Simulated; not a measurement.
# [MnNF4]2-: single points with varied inputs

How do the results and run time of [MnNF4]2- respond when the settings are drawn wide?

Computed with an electronic-structure code, Gaussian basis. Level: the settings change from run to run.

### 1 The molecule

The structure was relaxed beforehand with PBE0-D4/def2-SVPD.

6 atoms, charge -2, spin multiplicity 1.

Atoms are counted from 1 here; the program's logs count them from 0.

Bond lengths: Mn1–N2 1.477 Å, Mn1–F3 1.894 Å, Mn1–F4 1.894 Å, Mn1–F5 1.894 Å, Mn1–F6 1.894 Å. Angles: N2–Mn1–F3 106.0°, N2–Mn1–F4 106.0°, N2–Mn1–F5 106.0°, N2–Mn1–F6 106.0°, F3–Mn1–F4 85.6°, F3–Mn1–F5 148.0°, F3–Mn1–F6 85.6°, F4–Mn1–F5 85.6°, F4–Mn1–F6 148.0°, F5–Mn1–F6 85.6°.

Geometry (Å):

```xyz
6
F4MnN
Mn    0.0002   -0.0004    0.1021
N     0.0026   -0.0062    1.5791
F     1.8203    0.0138   -0.4230
F    -0.0129    1.8224   -0.4134
F    -1.8217   -0.0105   -0.4170
F     0.0115   -1.8191   -0.4277
```

### 2 r2SCAN0/6-31G*

File in.yaml:

```yaml
crystal:
  periodic: [false, false, false]
  atoms:
    - {symbol: Mn, position_ang: [0.000170, -0.000394, 0.102119]}
    - {symbol: N, position_ang: [0.002631, -0.006197, 1.579069]}
    - {symbol: F, position_ang: [1.820317, 0.013785, -0.423013]}
    - {symbol: F, position_ang: [-0.012874, 1.822440, -0.413377]}
    - {symbol: F, position_ang: [-1.821713, -0.010519, -0.417047]}
    - {symbol: F, position_ang: [0.011470, -1.819116, -0.427741]}
basis:
  gaussian: {orbitals: "6-31G*"}
total_charge: -2
hamiltonian: {xc: {name: r2SCAN0}}
```

Run with:

```bash
> dft run in.yaml --threads 4 --pin off --events-out ev --progress --plain --max-ram 3916MiB
```

What it wrote:

```text
Functional definition: r2SCAN0
  name "r2SCAN0"
  cite "Bursch, Neugebauer, Ehlert & Grimme, J. Chem. Phys. 156, 134105 (2022) doi:10.1063/5.0086040"
  cite "Furness, Kaplan, Ning, Perdew & Sun, J. Phys. Chem. Lett. 11, 8208 (2020) doi:10.1021/acs.jpclett.0c02405"
  cite "Furness, Kaplan, Ning, Perdew & Sun, J. Phys. Chem. Lett. 11, 9248 (2020) doi:10.1021/acs.jpclett.0c03077"
  parent r2scan
  parameter a = 0.25
  parameter k0 = 0.174
  parameter k1 = 0.065
  parameter a1 = 4.9479
  exchange = (1 - a)*r2scan_x(k0 = k0, k1 = k1, a1 = a1) + a*exact_x
  correlation = r2scan_c
952 factors; integrals over basis functions are off by at most 1.1e-3 eV
mean field evaluation 1: about -43554.3944 eV, gradient 2.1e2 eV
mean field evaluation 2: about -43007.6714 eV, gradient 5.6e2 eV
mean field evaluation 4: about -43388.6098 eV, gradient 4.1e2 eV
mean field evaluation 8: about -43660.1185 eV, gradient 3.0e1 eV
mean field evaluation 16: about -43665.0959 eV, gradient 2.2e-5 eV
mean field -43665.09594136 eV, -1604.6626785800 hartree, gradient 2.2e-5 eV, S^2 0.000000; 0 other end points of the search recorded, 0 dependent functions left out
reference -43665.09595711 eV, -1604.6626791587 hartree; 35, 35 occupied and 76, 76 virtual orbitals, 952 factors
Total energy: -43665.09595711 eV, -1604.6626791587 hartree
```

Wall time 1.8 s (4 threads of Intel Xeon 6975P-C, shared host).

### 3 RPA/cc-pVDZ

This run has density fitting with def2-universal-jkfit, a grid of angular degree 47, a point charge of 2.00 e beside it, correlated electrons set to all.

in.yaml: that of step 2 with these lines changed.

```diff
@@ -10,4 +10,5 @@
 basis:
-  gaussian: {orbitals: "6-31G*"}
+  gaussian: {orbitals: cc-pVDZ, fitting: {mean_field: def2-universal-jkfit}, final_grid: {core_spheres: 20, valence_spheres: 16, degree: 47}, point_charges: [{charge: 2.00, position_ang: [6.273, 0.165, -0.564]}]}
 total_charge: -2
-hamiltonian: {xc: {name: r2SCAN0}}
+hamiltonian: {xc: {name: PBE0}}
+correlation: {method: rpa, electrons: all}
```

The command is unchanged.

What it wrote, shortened:

```text
Functional definition: PBE0
  name "PBE0"
  cite "Adamo & Barone, J. Chem. Phys. 110, 6158 (1999) doi:10.1063/1.478522"
  cite "Perdew, Burke & Ernzerhof, Phys. Rev. Lett. 77, 3865 (1996) doi:10.1103/PhysRevLett.77.3865"
  parent pbe
[...]
649 factors; integrals over basis functions are off by at most 1.9e-1 eV
[...]
mean field -43671.12152032 eV, -1604.8841145224 hartree, gradient 9.3e-6 eV, S^2 0.000000; 2 other end points of the search recorded, 0 dependent functions left out; unrestricted orbitals would lower it
[...]
unrestricted determinant -43599.53808985 eV, -1602.2534719737 hartree, S^2 2.0780
reference -43594.98609900 eV, -1602.0861893954 hartree; 35, 35 occupied and 78, 78 virtual orbitals, 649 factors
Total energy: -43649.13654696 eV, -1604.0761816534 hartree
```

Wall time 5 s (4 threads of Intel Xeon 6975P-C, shared host).

### 4 wB97X/def2-TZVPD

Set apart from the defaults: multiplicity 3.

in.yaml: that of step 3 with these lines changed.

```diff
@@ -10,5 +10,6 @@
 basis:
-  gaussian: {orbitals: cc-pVDZ, fitting: {mean_field: def2-universal-jkfit}, final_grid: {core_spheres: 20, valence_spheres: 16, degree: 47}, point_charges: [{charge: 2.00, position_ang: [6.273, 0.165, -0.564]}]}
+  gaussian: {orbitals: def2-TZVPD}
 total_charge: -2
-hamiltonian: {xc: {name: PBE0}}
-correlation: {method: rpa, electrons: all}
+magnetization: {spin_polarized: true, initial_magnetization: 2}
+hamiltonian: {xc: {name: wB97X}}
+output: {forces: true}
```

Launched as before.

What it wrote, shortened:

```text
Functional definition: wB97X
  name "wB97X"
  cite "Chai & Head-Gordon, J. Chem. Phys. 128, 084106 (2008) doi:10.1063/1.2834918"
  cite "Becke, J. Chem. Phys. 107, 8554 (1997) doi:10.1063/1.475007"
[...]
  # The coefficients of nought are those of the uniform gas.
[...]
      + exact_x_lr(omega)
[...]
      + integral(e_c_pw_opposite_spin*poly(b97_u_opposite, 1, cos1, cos2, cos3, cos4))
1438 factors; their error is unknown
327 factors; integrals over basis functions are off by at most 1.7e-5 eV
[...]
mean field -43681.91249746 eV, -1605.2806756179 hartree, gradient 2.4e-5 eV, S^2 2.375375; 4 other end points of the search recorded, 0 dependent functions left out
[...]
reference -43681.91245548 eV, -1605.2806740752 hartree; 36, 34 occupied and 209, 211 virtual orbitals, 1438 factors
Total energy: -43681.91245548 eV, -1605.2806740752 hartree
Atom 0 at     0.000170    -0.000394     0.102119 Å, force    -0.001229     0.002849    -0.740705 eV/Å
Atom 1 at     0.002631    -0.006197     1.579069 Å, force     0.004103    -0.009681     2.464466 eV/Å
Atom 2 at     1.820317     0.013785    -0.423013 Å, force     1.224210     0.010028    -0.432489 eV/Å
Atom 3 at    -0.012874     1.822440    -0.413377 Å, force    -0.008807     1.226794    -0.426579 eV/Å
Atom 4 at    -1.821713    -0.010519    -0.417047 Å, force    -1.225659    -0.006512    -0.428474 eV/Å
Atom 5 at     0.011470    -1.819116    -0.427741 Å, force     0.007382    -1.223478    -0.436219 eV/Å
Dipole moment:     0.000638    -0.001493     0.383997 e Å
```

Run time: 33 s. Hardware: 4 threads of Intel Xeon 6975P-C, shared host; peak memory 1.7 GiB.

Largest force 2.464 eV/Å, ⟨S²⟩ 2.375. The spin excess of 0.38 shows a contaminated determinant.

### 5 All runs side by side

| level | charge | multiplicity | geometry | functions | energy (eV) | time |
| --- | --- | --- | --- | --- | --- | --- |
| r2SCAN0/6-31G* | -2 | 1 | relaxed | 111 | -43665.096 | 1.8 s |
| RPA/cc-pVDZ | -2 | 1 | relaxed, point charge | 113 | -43649.137 | 5 s |
| wB97X/def2-TZVPD | -2 | 3 | relaxed | 245 | -43681.912 | 33 s |

### 6 Summary of results

```
quantity                   value
    runs                       3
quickest   r2SCAN0/6-31G*, 1.8 s
 slowest  wB97X/def2-TZVPD, 33 s
```

In words: The runs differ in state or geometry as well as level, so their energies can't be set against each other. Run time spans a factor of 19, from r2SCAN0/6-31G* to wB97X/def2-TZVPD. The jobs differ in tasks and options as well as level.

A small anion of this charge may not be bound in the gas phase; the finite basis can hold electrons that would leave.
